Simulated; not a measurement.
# CdAu2S2: from a guess to a relaxed structure, part 3 of 3

Where does this trial cell of CdAu2S2 go when cell and atoms are let free?

DFT PBE, scalar-relativistic, plane waves, PAW. The steps go on from the part before.

## (5) Final relaxation

The end of the coarse run is made exact in the group found at a tolerance of 0.06 Å and reduced to its primitive cell.

Contents of input.yaml:

```yaml
crystal:
  lattice:
    - [3.6886933286, 0.0, 0.0]
    - [0.0, 3.6886933286, 0.0]
    - [0.0, 0.0, 7.1539421009]
  atoms:
    - { symbol: Cd, position: [0.0, 0.0, 0.0] }
    - { symbol: S, position: [0.5, 0.0, 0.5] }
    - { symbol: S, position: [0.0, 0.5, 0.5] }
    - { symbol: Au, position: [0.5, 0.5, 0.8090810156] }
    - { symbol: Au, position: [0.5, 0.5, 0.1909189844] }
basis:
  ecutwfc: 420
kpoints:
  mp_grid: { grid: [10, 10, 6] }
hamiltonian:
  xc: pbe
scf:
  occupations: { method: gaussian, width: 0.1 }
output:
  forces: true
  stress: true
  eigenvalues: true
relax:
  adjacent_minimum: "off"
  f_tol: 0.01
  max_steps: 80
  cell: { stress_tol: 0.05 }
```

On the command line:

```bash
$ dft run input.yaml --threads 1 --pin off --max-ram 2048MiB --backend cpu --events-out ev --progress --plain --runs-dir out
```

What it wrote:

```text
Warning: RAYON_NUM_THREADS=1 ignored (pool sized by the plan → 1); use --threads N
Engine: dft, aarch64-unknown-linux-gnu
Pseudopotentials: kind: paw
Pseudopotential: Cd, paw, valence charge 20, recommended cutoff 420 eV (normal), Cd.paw
Pseudopotential: S, paw, valence charge 6, recommended cutoff 420 eV (normal), S.paw
Pseudopotential: Au, paw, valence charge 19, recommended cutoff 420 eV (normal), Au.paw
Functional definition: PBE
  parameter kappa = 0.804
  parameter beta = 0.06672455060314922
  exchange = pbe_x(kappa = kappa, mu = beta*pi^2/3)
  correlation = pbe_c(beta = beta)
Crystal: 5 atoms, lattice volume = 97.340 Å³
Basis set: ecut = 420 eV, 1871 PW (Γ), exchange–correlation on 50×50×96 points (8 copies of the dense FFT grid, shifted against one another)
Bands: 42, of which v1, the nominal top of the filled ones, is band 35 counted from 1 (34 counted from 0)
Symmetry: 16 space group operations
Space group: P4/mmm (ITA 123), of the structure as read, at distance tolerance 4.6e-5 Å
k-points: 84 of 600
Non-local potential: Cd, projectors of the file, l = 0: 3, l = 1: 2, l = 2: 2, l = 3: 1
Non-local potential: S, projectors of the file, l = 0: 2, l = 1: 2, l = 2: 2
Non-local potential: Au, projectors of the file, l = 0: 3, l = 1: 2, l = 2: 2, l = 3: 1
PAW form: soft (Blöchl's): semilocal exchange-correlation on the pseudo side does not see the compensation charge
PAW one-centre angular grid: Cd, 590 points (default); XC on 64 Gauss nodes
PAW one-centre angular grid: S, 110 points (default); XC on 64 Gauss nodes
PAW one-centre angular grid: Au, 590 points (default); XC on 64 Gauss nodes
Initial density: superposition of atomic densities (neutral atoms: chi_scale 0, normalization atom), corrected by the library's trained network
Initial wavefunctions: pseudopotential atomic-orbital guess
Functional: x = pbe(κ = 0.804, μ = 0.2195149727645171), c = pbe(β = 0.06672455060314922)
SCF iter   1: F=—  HF=-36355.775921 eV  |F-HF|=—  |Δ(HF+E_count)|=         —  Δρ=3.84e-3  dr2=4.30e-2  ethr=1.77e-3  ⟨swp⟩=7.0  Hψ=13627  notcnv=0  defer=4
preconditioner: auto → LDOS  [metal: Δε(μ)=0.012 eV  Ē_g=9.257 eV  σ=0.100 eV  W_gap=0.07  n_scr=36 (ndim 8)  ℏωp=25.5 eV  f_vac=0.010  D(μ)=1.91/eV (n_scr^D=8)  β→1.0]
SCF iter   2: F=—  HF=-36355.772375 eV  |F-HF|=—  |Δ(HF+E_count)|=   3.55e-3  Δρ=1.85e-3  dr2=4.72e-3  ethr=6.15e-5  ⟨swp⟩=2.5  Hψ=6096  notcnv=0  defer=14
preconditioner: auto → Kerker (q_TF=auto, 2.582 Å⁻¹)  [metal: Δε(μ)=0.033 eV  Ē_g=9.297 eV  σ=0.100 eV  W_gap=0.19  n_scr=36 (ndim 8)  ℏωp=25.5 eV  f_vac=0.009  D(μ)=2.01/eV (n_scr^D=16)  β→0.5]
SCF iter   3: F=—  HF=-36355.771255 eV  |F-HF|=—  |Δ(HF+E_count)|=   1.12e-3  Δρ=4.46e-4  dr2=1.88e-4  ethr=6.74e-6  ⟨swp⟩=2.0  Hψ=5074  notcnv=0  defer=14
SCF iter   4: F=—  HF=-36355.771286 eV  |F-HF|=—  |Δ(HF+E_count)|=   3.07e-5  Δρ=1.90e-4  dr2=4.13e-5  ethr=2.69e-7  ⟨swp⟩=2.1  Hψ=4755  notcnv=0  defer=14
SCF iter   5: F=—  HF=-36355.771342 eV  |F-HF|=—  |Δ(HF+E_count)|=   5.59e-5  Δρ=5.14e-5  dr2=4.08e-6  ethr=5.90e-8  ⟨swp⟩=2.0  Hψ=4782  notcnv=0  defer=14
SCF iter   6: F=—  HF=-36355.771344 eV  |F-HF|=—  |Δ(HF+E_count)|=   2.30e-6  Δρ=1.77e-5  dr2=3.91e-7  ethr=5.83e-9  ⟨swp⟩=2.0  Hψ=5243  notcnv=0  defer=14
SCF iter   7: F=-36355.771344 eV  HF=-36355.771344 eV  |F-HF|=3.67e-9  |Δ(HF+E_count)|=   3.09e-7  Δρ=5.16e-6  dr2=3.20e-8  ethr=1.43e-10  ⟨swp⟩=8.6  Hψ=14151  notcnv=0
SCF 1 converged in 7 iterations: F = -36355.771344 eV  dr2 = 3.20e-8
relax step   1: F+E_penalty+E_count = -36355.77134437 eV  Δ(F+E_penalty+E_count) = +0.000e0 eV  max|allowed force component| = 7.737e-2 eV/Å  Δτ_max = 0.0000 Å  P = +0.083 GPa  Ω = 97.340 Å³  (7 SCF iters, dr2 threshold 1.00e-7 eV, accepted)
Crystal: 5 atoms, lattice volume = 97.248 Å³
Basis set: ecut = 420 eV, 1903 PW (Γ), exchange–correlation on 50×50×96 points (8 copies of the dense FFT grid, shifted against one another)
Initial density: handed on by an earlier stage of this run
Initial wavefunctions: those handed on with the density
iter 1 solved again at ethr=1.35e-5 eV; its pass at ethr=3.10e-3 eV (dr2=9.47e-3 eV) is discarded
SCF iter   1: F=—  HF=-36355.779865 eV  |F-HF|=—  |Δ(HF+E_count)|=         —  Δρ=1.60e-3  dr2=9.23e-3  ethr=1.35e-5  ⟨swp⟩=1.3  Hψ=15489  notcnv=0
preconditioner: auto → Kerker (q_TF=auto, 2.583 Å⁻¹)  [metal: Δε(μ)=0.023 eV  Ē_g=9.288 eV  σ=0.100 eV  W_gap=0.13  n_scr=36 (ndim 8)  ℏωp=25.5 eV  f_vac=0.007  D(μ)=1.90/eV (n_scr^D=8)]
SCF iter   2: F=—  HF=-36355.778980 eV  |F-HF|=—  |Δ(HF+E_count)|=   8.84e-4  Δρ=8.38e-4  dr2=3.00e-3  ethr=1.32e-5  ⟨swp⟩=1.0  Hψ=3528  notcnv=0
SCF iter   3: F=—  HF=-36355.778598 eV  |F-HF|=—  |Δ(HF+E_count)|=   3.82e-4  Δρ=2.46e-4  dr2=3.46e-4  ethr=4.28e-6  ⟨swp⟩=1.3  Hψ=3607  notcnv=0
SCF iter   4: F=—  HF=-36355.778624 eV  |F-HF|=—  |Δ(HF+E_count)|=   2.64e-5  Δρ=1.19e-4  dr2=3.21e-5  ethr=4.95e-7  ⟨swp⟩=1.9  Hψ=3708  notcnv=0
SCF iter   5: F=—  HF=-36355.778620 eV  |F-HF|=—  |Δ(HF+E_count)|=   4.44e-6  Δρ=3.85e-5  dr2=1.64e-6  ethr=4.58e-8  ⟨swp⟩=2.2  Hψ=4821  notcnv=0
SCF iter   6: F=-36355.778620 eV  HF=-36355.778620 eV  |F-HF|=3.99e-8  |Δ(HF+E_count)|=   1.40e-8  Δρ=1.16e-5  dr2=1.60e-7  ethr=7.14e-10  ⟨swp⟩=5.4  Hψ=13736  notcnv=0
SCF 2 converged in 6 iterations: F = -36355.778620 eV  dr2 = 1.60e-7
relax step   2: F+E_penalty+E_count = -36355.77862008 eV  Δ(F+E_penalty+E_count) = -7.276e-3 eV  max|allowed force component| = 1.352e-1 eV/Å  Δτ_max = 0.0084 Å  P = +0.454 GPa  Ω = 97.248 Å³  energy of the carried Pulay correction = +2.247e-5 eV  (6 SCF iters, dr2 threshold 5.00e-7 eV, accepted)
Crystal: 5 atoms, lattice volume = 98.104 Å³
Basis set: ecut = 420 eV, 1919 PW (Γ), exchange–correlation on 50×50×96 points (8 copies of the dense FFT grid, shifted against one another)
iter 1 solved again at ethr=7.87e-6 eV; its pass at ethr=3.10e-3 eV (dr2=5.51e-3 eV) is discarded
SCF iter   1: F=—  HF=-36355.783953 eV  |F-HF|=—  |Δ(HF+E_count)|=         —  Δρ=1.84e-3  dr2=5.53e-3  ethr=7.87e-6  ⟨swp⟩=1.3  Hψ=18416  notcnv=0
preconditioner: auto → Kerker (q_TF=auto, 2.579 Å⁻¹)  [metal: Δε(μ)=0.028 eV  Ē_g=9.256 eV  σ=0.100 eV  W_gap=0.15  n_scr=36 (ndim 8)  ℏωp=25.4 eV  f_vac=0.007  D(μ)=1.70/eV (n_scr^D=6)]
SCF iter   2: F=—  HF=-36355.783309 eV  |F-HF|=—  |Δ(HF+E_count)|=   6.44e-4  Δρ=1.11e-3  dr2=2.65e-3  ethr=7.87e-6  ⟨swp⟩=1.0  Hψ=3528  notcnv=0
SCF iter   3: F=—  HF=-36355.782841 eV  |F-HF|=—  |Δ(HF+E_count)|=   4.68e-4  Δρ=2.47e-4  dr2=2.52e-4  ethr=3.79e-6  ⟨swp⟩=1.4  Hψ=3586  notcnv=0
SCF iter   4: F=—  HF=-36355.782943 eV  |F-HF|=—  |Δ(HF+E_count)|=   1.02e-4  Δρ=1.28e-4  dr2=3.98e-5  ethr=3.60e-7  ⟨swp⟩=2.1  Hψ=4360  notcnv=0
SCF iter   5: F=—  HF=-36355.782939 eV  |F-HF|=—  |Δ(HF+E_count)|=   3.77e-6  Δρ=3.61e-5  dr2=1.08e-6  ethr=5.68e-8  ⟨swp⟩=2.1  Hψ=4656  notcnv=0
SCF iter   6: F=-36355.782939 eV  HF=-36355.782939 eV  |F-HF|=3.57e-8  |Δ(HF+E_count)|=   1.32e-7  Δρ=1.17e-5  dr2=2.16e-7  ethr=7.14e-10  ⟨swp⟩=5.4  Hψ=13601  notcnv=0
SCF 3 converged in 6 iterations: F = -36355.782939 eV  dr2 = 2.16e-7
relax step   3: F+E_penalty+E_count = -36355.78293924 eV  Δ(F+E_penalty+E_count) = -4.319e-3 eV  max|allowed force component| = 4.829e-2 eV/Å  Δτ_max = 0.0169 Å  P = -0.194 GPa  Ω = 98.104 Å³  energy of the carried Pulay correction = -1.861e-4 eV  (6 SCF iters, dr2 threshold 5.00e-7 eV, accepted)
Crystal: 5 atoms, lattice volume = 97.431 Å³
Basis set: ecut = 420 eV, 1887 PW (Γ), exchange–correlation on 50×50×96 points (8 copies of the dense FFT grid, shifted against one another)
iter 1 solved again at ethr=5.38e-6 eV; its pass at ethr=3.10e-3 eV (dr2=3.77e-3 eV) is discarded
SCF iter   1: F=—  HF=-36355.784334 eV  |F-HF|=—  |Δ(HF+E_count)|=         —  Δρ=8.29e-4  dr2=3.69e-3  ethr=5.38e-6  ⟨swp⟩=1.7  Hψ=16369  notcnv=0
preconditioner: auto → Kerker (q_TF=auto, 2.582 Å⁻¹)  [metal: Δε(μ)=0.015 eV  Ē_g=9.297 eV  σ=0.100 eV  W_gap=0.09  n_scr=36 (ndim 8)  ℏωp=25.5 eV  f_vac=0.007  D(μ)=1.74/eV (n_scr^D=6)]
SCF iter   2: F=—  HF=-36355.783945 eV  |F-HF|=—  |Δ(HF+E_count)|=   3.89e-4  Δρ=4.98e-4  dr2=1.69e-3  ethr=5.27e-6  ⟨swp⟩=1.0  Hψ=3528  notcnv=0
SCF iter   3: F=—  HF=-36355.783650 eV  |F-HF|=—  |Δ(HF+E_count)|=   2.95e-4  Δρ=1.67e-4  dr2=1.16e-4  ethr=2.42e-6  ⟨swp⟩=1.8  Hψ=3827  notcnv=0
SCF iter   4: F=—  HF=-36355.783763 eV  |F-HF|=—  |Δ(HF+E_count)|=   1.13e-4  Δρ=8.30e-5  dr2=1.16e-5  ethr=1.66e-7  ⟨swp⟩=2.1  Hψ=4501  notcnv=0
SCF iter   5: F=—  HF=-36355.783762 eV  |F-HF|=—  |Δ(HF+E_count)|=   1.44e-6  Δρ=2.59e-5  dr2=7.48e-7  ethr=1.66e-8  ⟨swp⟩=2.4  Hψ=5602  notcnv=0
SCF iter   6: F=-36355.783762 eV  HF=-36355.783762 eV  |F-HF|=1.98e-9  |Δ(HF+E_count)|=   6.00e-8  Δρ=8.52e-6  dr2=1.15e-7  ethr=5.20e-10  ⟨swp⟩=5.3  Hψ=13212  notcnv=0
SCF 4 converged in 6 iterations: F = -36355.783762 eV  dr2 = 1.15e-7
relax step   4: F+E_penalty+E_count = -36355.78376187 eV  Δ(F+E_penalty+E_count) = -8.226e-4 eV  max|allowed force component| = 4.128e-2 eV/Å  Δτ_max = 0.0041 Å  P = +0.251 GPa  Ω = 97.431 Å³  energy of the carried Pulay correction = -2.233e-5 eV  (6 SCF iters, dr2 threshold 3.64e-7 eV, accepted)
Crystal: 5 atoms, lattice volume = 98.021 Å³
Basis set: ecut = 420 eV, 1911 PW (Γ), exchange–correlation on 50×50×96 points (8 copies of the dense FFT grid, shifted against one another)
iter 1 solved again at ethr=2.09e-6 eV; its pass at ethr=3.10e-3 eV (dr2=1.47e-3 eV) is discarded
SCF iter   1: F=—  HF=-36355.784013 eV  |F-HF|=—  |Δ(HF+E_count)|=         —  Δρ=6.76e-4  dr2=1.54e-3  ethr=2.09e-6  ⟨swp⟩=2.1  Hψ=15405  notcnv=0
preconditioner: auto → Kerker (q_TF=auto, 2.579 Å⁻¹)  [metal: Δε(μ)=0.027 eV  Ē_g=9.257 eV  σ=0.100 eV  W_gap=0.15  n_scr=36 (ndim 8)  ℏωp=25.4 eV  f_vac=0.007  D(μ)=1.72/eV (n_scr^D=6)]
SCF iter   2: F=—  HF=-36355.783810 eV  |F-HF|=—  |Δ(HF+E_count)|=   2.03e-4  Δρ=3.48e-4  dr2=6.09e-4  ethr=2.09e-6  ⟨swp⟩=1.0  Hψ=3529  notcnv=0
SCF iter   3: F=—  HF=-36355.783698 eV  |F-HF|=—  |Δ(HF+E_count)|=   1.12e-4  Δρ=1.13e-4  dr2=7.31e-5  ethr=8.70e-7  ⟨swp⟩=1.8  Hψ=3865  notcnv=0
SCF iter   4: F=—  HF=-36355.783803 eV  |F-HF|=—  |Δ(HF+E_count)|=   1.06e-4  Δρ=5.94e-5  dr2=7.38e-6  ethr=1.04e-7  ⟨swp⟩=2.0  Hψ=4490  notcnv=0
SCF iter   5: F=—  HF=-36355.783802 eV  |F-HF|=—  |Δ(HF+E_count)|=   1.26e-6  Δρ=2.32e-5  dr2=5.57e-7  ethr=1.05e-8  ⟨swp⟩=2.1  Hψ=5305  notcnv=0
SCF iter   6: F=-36355.783802 eV  HF=-36355.783802 eV  |F-HF|=8.83e-9  |Δ(HF+E_count)|=   3.88e-8  Δρ=7.55e-6  dr2=7.17e-8  ethr=2.59e-10  ⟨swp⟩=5.2  Hψ=13115  notcnv=0
SCF 5 converged in 6 iterations: F = -36355.783802 eV  dr2 = 7.17e-8
relax step   5: F+E_penalty+E_count = -36355.78380195 eV  Δ(F+E_penalty+E_count) = -4.008e-5 eV  max|allowed force component| = 4.108e-3 eV/Å  Δτ_max = 0.0052 Å  P = -0.224 GPa  Ω = 98.021 Å³  energy of the carried Pulay correction = -1.661e-4 eV  (6 SCF iters, dr2 threshold 1.81e-7 eV, accepted)
Crystal: 5 atoms, lattice volume = 97.770 Å³
iter 1 solved again at ethr=2.51e-7 eV; its pass at ethr=3.10e-3 eV (dr2=1.76e-4 eV) is discarded
SCF iter   1: F=—  HF=-36355.784017 eV  |F-HF|=—  |Δ(HF+E_count)|=         —  Δρ=2.73e-4  dr2=1.69e-4  ethr=2.51e-7  ⟨swp⟩=2.1  Hψ=15047  notcnv=0
preconditioner: auto → Kerker (q_TF=auto, 2.581 Å⁻¹)  [metal: Δε(μ)=0.010 eV  Ē_g=9.274 eV  σ=0.100 eV  W_gap=0.05  n_scr=36 (ndim 8)  ℏωp=25.5 eV  f_vac=0.007  D(μ)=1.72/eV (n_scr^D=6)]
SCF iter   2: F=—  HF=-36355.784106 eV  |F-HF|=—  |Δ(HF+E_count)|=   8.93e-5  Δρ=1.29e-4  dr2=5.44e-5  ethr=2.41e-7  ⟨swp⟩=1.3  Hψ=3668  notcnv=0
SCF iter   3: F=—  HF=-36355.784095 eV  |F-HF|=—  |Δ(HF+E_count)|=   1.07e-5  Δρ=4.26e-5  dr2=9.73e-6  ethr=7.77e-8  ⟨swp⟩=1.4  Hψ=3653  notcnv=0
SCF iter   4: F=—  HF=-36355.784093 eV  |F-HF|=—  |Δ(HF+E_count)|=   1.98e-6  Δρ=2.04e-5  dr2=8.39e-7  ethr=1.39e-8  ⟨swp⟩=2.0  Hψ=4565  notcnv=0
SCF iter   5: F=-36355.784093 eV  HF=-36355.784093 eV  |F-HF|=6.29e-8  |Δ(HF+E_count)|=   1.44e-7  Δρ=9.44e-6  dr2=9.47e-8  ethr=3.71e-10  ⟨swp⟩=5.2  Hψ=12848  notcnv=0
SCF 6 converged in 5 iterations: F = -36355.784093 eV  dr2 = 9.47e-8
relax step   6: F+E_penalty+E_count = -36355.78409327 eV  Δ(F+E_penalty+E_count) = -2.913e-4 eV  max|allowed force component| = 7.351e-4 eV/Å  Δτ_max = 0.0014 Å  P = -0.004 GPa  Ω = 97.770 Å³  energy of the carried Pulay correction = -1.051e-4 eV  (5 SCF iters, dr2 threshold 2.60e-7 eV, accepted)
Initial wavefunctions: pseudopotential atomic-orbital guess (no wavefunctions were taken with the density)
iter 1 solved again at ethr=5.29e-8 eV; its pass at ethr=3.10e-3 eV (dr2=3.70e-5 eV) is discarded
SCF iter   1: F=—  HF=-36355.783887 eV  |F-HF|=—  |Δ(HF+E_count)|=         —  Δρ=1.46e-4  dr2=8.53e-7  ethr=5.29e-8  ⟨swp⟩=3.0  Hψ=22074  notcnv=0
preconditioner: auto → Kerker (q_TF=auto, 2.581 Å⁻¹)  [metal: Δε(μ)=0.008 eV  Ē_g=9.274 eV  σ=0.100 eV  W_gap=0.04  n_scr=36 (ndim 8)  ℏωp=25.5 eV  f_vac=0.007  D(μ)=1.72/eV (n_scr^D=6)]
SCF iter   2: F=—  HF=-36355.784092 eV  |F-HF|=—  |Δ(HF+E_count)|=   2.05e-4  Δρ=7.43e-5  dr2=2.43e-7  ethr=1.22e-9  ⟨swp⟩=2.5  Hψ=5145  notcnv=0
SCF iter   3: F=—  HF=-36355.784131 eV  |F-HF|=—  |Δ(HF+E_count)|=   3.91e-5  Δρ=2.83e-6  dr2=1.20e-8  ethr=3.47e-10  ⟨swp⟩=2.0  Hψ=5012  notcnv=0
SCF iter   4: F=—  HF=-36355.784131 eV  |F-HF|=—  |Δ(HF+E_count)|=   1.51e-8  Δρ=1.28e-6  dr2=4.87e-9  ethr=1.71e-11  ⟨swp⟩=2.0  Hψ=5964  notcnv=0
SCF iter   5: F=—  HF=-36355.784131 eV  |F-HF|=—  |Δ(HF+E_count)|=   2.50e-9  Δρ=4.03e-7  dr2=2.62e-10  ethr=6.95e-12  ⟨swp⟩=2.3  Hψ=4864  notcnv=0
SCF iter   6: F=-36355.784131 eV  HF=-36355.784131 eV  |F-HF|=7.28e-12  |Δ(HF+E_count)|=  6.55e-11  Δρ=1.06e-7  dr2=1.16e-11  ethr=1.00e-12  ⟨swp⟩=4.4  Hψ=11845  notcnv=0
SCF 7 converged in 6 iterations: F = -36355.784131 eV  dr2 = 1.16e-11
relax step   7: F+E_penalty+E_count = -36355.78413107 eV  Δ(F+E_penalty+E_count) = -3.780e-5 eV  max|allowed force component| = 6.956e-4 eV/Å  Δτ_max = 0.0000 Å  P = -0.005 GPa  Ω = 97.770 Å³  stress off target by 5.30e-3 GPa  SCF on the basis re-selected at this cell (its energy is not comparable with the rows above)  (6 SCF iters)
basis re-selected at this cell: Δ(F+E_penalty+E_count) = -3.780e-5 eV, ΔP = -0.001 GPa vs the last step (what re-selecting the basis moved, of the pressure what is left beyond the Pulay correction that the steps carried, after the strain that the cell walked since its last selection, with what the two solves' SCF thresholds leave and, on support functions, any second-order correction that the steps lacked; it is no measure of the basis error at this ecutwfc). This SCF's stress stands 5.30e-3 GPa from its target on what of the cell is left free (relax.cell.stress_tol is 5.00e-2 GPa) and its largest allowed force component is 6.96e-4 eV/Å (relax.f_tol is 1.00e-2 eV/Å): within both
SCF converged after 6 iterations
Free energy (F): -36355.784131 eV
Harris-Foulkes:  -36355.784131 eV  (|F-HF|=7.28e-12)
Internal energy: -36355.775539 eV  (E = F + TS)
E sigma→0 (E₀):  -36355.779835 eV
Entropy (-TS):   -0.008592 eV (-1.718 meV/atom)
Fermi energy:    13.023065 eV
--- Per-component energies (eV) ---
  E_band       = -1049.448613
  E_kinetic    = 1921.970805
  E_local      = -9266.450850  (includes V_loc(G=0)·N_el)
  E_nonlocal   = 240.822300
  E_hartree    = 4135.670138
  E_xc         = -823.890202
  E_vxc        = -942.853084  (∫ρ·V_xc dr)
  E_paw        = -24697.408420  (= ΣΔE_a)
  E_vpaw       = -1274.280973  (= ΣTr[D̂ρ^β])
  E_aug_tail   = 0.002923  (compensation charges beyond the density's cutoff)
  E_ewald      = -7866.492235
  E_smearing   = -0.008592  (= −TS)
  E_closure    = 0.000000  (closes the sum)
  Σ components = -36355.784131   (vs F -36355.784131, Δ=0.00e0)
--- Forces (eV/Å), atoms counted from 1 ---
  atom   1  Cd    -0.00000000     0.00000000     0.00000000
  atom   2  S      0.00000000     0.00000000    -0.00000000
  atom   3  S      0.00000000    -0.00000000     0.00000000
  atom   4  Au     0.00000000     0.00000000     0.00069562
  atom   5  Au    -0.00000000     0.00000000    -0.00069562
  max |Σ_I F_I| component: 1.08e-19 eV/Å
--- Stress (GPa, compression-positive) ---
       -0.005299      -0.000000      -0.000000
       -0.000000      -0.005299      -0.000000
       -0.000000      -0.000000      -0.004496
  P = ⅓ Tr σ = -0.0050 GPa (-0.050 kbar)
--- Band table (eV; the first three rows and the last of 84) ---
  k-point 0: bands = ["-92.4764", "-92.4705", "-89.7763", "-50.8660", "-50.8232", "-50.8232", "-44.0699", "-43.9399", "-43.8914", "-43.8914", "-43.8797", "-43.8797", "-2.4583", "2.7240", "4.0564", "4.0810", "4.2489", "4.3250", "4.3250", "5.9023", "6.2787", "7.2664", "7.2664", "7.7643", "8.3052", "8.8585", "9.1678", "9.3755", "9.4353", "9.4554", "9.4554", "9.5317", "9.5317", "13.0687", "14.8893", "14.8893", "14.9143", "15.5729", "17.9081", "18.0149", "18.0149", "19.7494"]
  k-point 1: bands = ["-92.4764", "-92.4705", "-89.7763", "-50.8659", "-50.8232", "-50.8232", "-44.0699", "-43.9399", "-43.8914", "-43.8914", "-43.8797", "-43.8797", "-2.4534", "2.7278", "4.0487", "4.0763", "4.2489", "4.3249", "4.3249", "5.4118", "6.9277", "7.3195", "7.3195", "7.8073", "8.2975", "8.8805", "8.9752", "8.9752", "9.1171", "9.3716", "9.4391", "9.9981", "9.9981", "13.0536", "13.7686", "14.9071", "14.9071", "16.4407", "17.5933", "17.5933", "18.1983", "20.3625"]
  k-point 2: bands = ["-92.4764", "-92.4705", "-89.7763", "-50.8660", "-50.8232", "-50.8232", "-44.0697", "-43.9401", "-43.8914", "-43.8914", "-43.8797", "-43.8797", "-2.4438", "2.7355", "4.0333", "4.0640", "4.2490", "4.3247", "4.3247", "5.0091", "7.4565", "7.4565", "7.6412", "7.9879", "8.2837", "8.5375", "8.5375", "8.9231", "9.0114", "9.3649", "9.4457", "10.3809", "10.3809", "12.5347", "13.0232", "14.9502", "14.9502", "16.8843", "17.0263", "17.0263", "18.8325", "20.9278"]
  k-point 83: bands = ["-92.4763", "-92.4704", "-89.7762", "-50.8658", "-50.8245", "-50.8245", "-44.0691", "-43.9397", "-43.8948", "-43.8948", "-43.8830", "-43.8830", "0.1436", "0.1436", "3.8892", "4.2034", "4.2034", "4.4056", "4.5680", "5.2220", "6.2951", "7.4159", "7.4159", "7.6224", "7.7381", "8.9672", "9.5733", "9.6948", "9.8499", "9.8499", "9.8598", "9.8598", "10.2702", "11.8120", "14.5221", "15.4273", "15.4273", "16.1122", "16.3477", "16.4051", "16.7481", "17.4127"]
--- Relaxed structure (6 steps of the walk, 6 accepted, 1 SCFs on fresh bases) ---
  F+E_penalty+E_count = -36355.78413107 eV   max|allowed force component| = 6.956e-4 eV/Å   (the final SCF, on the basis selected at the relaxed cell)
  cell:  # Å, volume = 97.7705 Å³
    - [3.7387870982686793, 9.748794592060367e-34, 0.0]
    - [4.826135936663548e-35, 3.7387870982686793, 0.0]
    - [0.0, 0.0, 6.99433360812519]
  atoms:
    - { symbol: Cd, position: [7.831756828853265e-36, -8.484403231257706e-36, 0.0] }
    - { symbol: S, position: [0.49999999999999994, 5.792236821339377e-36, 0.5] }
    - { symbol: S, position: [-3.132702731541306e-35, 0.49999999999999994, 0.5] }
    - { symbol: Au, position: [0.49999999999999994, 0.49999999999999994, 0.8078618150467978] }
    - { symbol: Au, position: [0.49999999999999994, 0.49999999999999994, 0.19213818495320228] }
```

Wall time 2.4 min (1 thread of Arm Neoverse V1, shared host); peak memory 0.53 GiB.

Relaxation path:

```
step  energy from step 1 (eV/cell)  largest force component (eV/Å)  pressure (GPa)  volume (Å³)
   1                        0.0000                          0.0774            0.08        97.34
   2                       -0.0073                          0.1352            0.45        97.25
   3                       -0.0116                          0.0483           -0.19        98.10
   4                       -0.0124                          0.0413            0.25        97.43
   5                       -0.0125                          0.0041           -0.22        98.02
   6                       -0.0127                          0.0007            0.00        97.77
   7                       -0.0128                          0.0007           -0.01        97.77
```

Step 1 is the start. Step 7 repeats the geometry before it on a plane-wave basis chosen anew for that cell, so its energy need not be comparable with the rows above.

|  | before | after | change |
| --- | --- | --- | --- |
| a (Å) | 3.689 | 3.739 | +1.4 % |
| b (Å) | 3.689 | 3.739 | +1.4 % |
| c (Å) | 7.154 | 6.994 | -2.2 % |
| volume (Å³/atom) | 19.47 | 19.55 | +0.4 % |
| shortest distance (Å) | 2.608 | 2.644 | +1.4 % |
| space group (0.01 Å) | P4/mmm | P4/mmm | same |

The run keeps the 16 symmetry operations of the start, so it could not have lowered the symmetry.

## (6) What came out

The summary covers parts 1 to 3. Changes of volume or cell count from the first structure of part 1.

| quantity | value |
| --- | --- |
| symmetry at the end (tolerance 0.05 Å) | space group P4/mmm (No. 123) |
| conventional cell | a = 3.739 Å, b = 3.739 Å, c = 6.994 Å, α = 90.00°, β = 90.00°, γ = 90.00° |
| volume | 19.55 Å³/atom |
| energy over the elements | +0.29 eV/atom |
| gap on the mesh | none (metal) |

The space group P4/mmm (No. 123) is kept, and the volume per atom shrinks by 11.1 % from the first guess. The formation energy is positive, so the separate elements lie lower. No finished test with a distortion of lower symmetry is shown, so the end may be a saddle point. Spin-orbit coupling is left out for Au.
